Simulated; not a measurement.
Program: an electronic-structure code.

Input file:

```yaml
crystal:
  lattice:
    - [5.893594, 0.0, 0.0]
    - [2.946797, 5.104002, 0.0]
    - [0.0, 0.0, 19.015124]
  atoms:
    - { symbol: Mg, position: [0.0, 0.0, 0.0525897] }
    - { symbol: O, position: [0.33333332, 0.83333334, 0.1158565] }
    - { symbol: Mg, position: [-1.0e-08, 0.50000001, 0.0525897] }
    - { symbol: O, position: [0.33333333, 0.33333334, 0.1158565] }
    - { symbol: Mg, position: [0.49999999, 0.0, 0.0525897] }
    - { symbol: O, position: [0.83333331, 0.83333334, 0.1158565] }
    - { symbol: Mg, position: [0.49999999, 0.50000001, 0.0525897] }
    - { symbol: O, position: [0.83333332, 0.33333334, 0.1158565] }
    - { symbol: Mg, position: [0.66403561, 0.67158628, 0.1835807] }
    - { symbol: O, position: [-0.01091771, 0.50949766, 0.24556838] }
    - { symbol: Mg, position: [0.6638542, 0.16703277, 0.18965397] }
    - { symbol: O, position: [-0.01634409, 0.00683978, 0.24426035] }
    - { symbol: Mg, position: [0.15675379, 0.67550004, 0.1877943] }
    - { symbol: O, position: [0.49518476, 0.50811976, 0.23909852] }
    - { symbol: Mg, position: [0.15079808, 0.16201642, 0.18328501] }
    - { symbol: O, position: [0.44928984, 0.04600105, 0.23631863] }
    - { symbol: Mg, position: [0.30301169, 0.35423246, 0.31423759] }
    - { symbol: O, position: [0.60628235, 0.23030839, 0.38073293] }
    - { symbol: Mg, position: [0.34583115, 0.84748346, 0.30436418] }
    - { symbol: O, position: [0.65266167, 0.6754988, 0.36412703] }
    - { symbol: Mg, position: [0.82197879, 0.34658505, 0.31345314] }
    - { symbol: O, position: [0.14565391, 0.17210871, 0.3659928] }
    - { symbol: Mg, position: [0.82967085, 0.87122927, 0.34114045] }
    - { symbol: O, position: [0.18347084, 0.70515713, 0.37451328] }
basis:
  ecutwfc: 420.0
kpoints:
  mp_grid: { grid: [2, 2, 1] }
hamiltonian:
  xc: pbesol
  pseudopotentials: { kind: paw, paw: { folder: soft_1 } }
scf:
  occupations: { method: fermi_dirac, width: 0.05 }
  lower_state_search: "off"
  max_iter: 50
md:
  timestep: 1
  n_steps: 25
  ensemble: nvt_langevin
  initial_velocities: maxwell_boltzmann
  seed: 923198
  friction: 0.02
  constraints: [{ sites: [0, 1, 2, 3, 4, 5, 6, 7] }]
```

Command:

```bash
$ dft run input.yaml --threads 2 --pin off --max-ram 5120MiB --backend cpu --events-out ev --progress --plain --runs-dir out
```

Problem. Does this input run?

Solution. The input was rejected before any iteration.

```
Error: invalid value for `md.temperature`: is required — the nvt_* ensembles, npt_langevin and the maxwell_boltzmann velocity draw need a target temperature in K
```

The PBEsol dynamics run behind this (24 atoms in its input) lasted 0.03 s of wall time on 2 threads of Arm Neoverse V1. The host was shared, and the program was a development build.
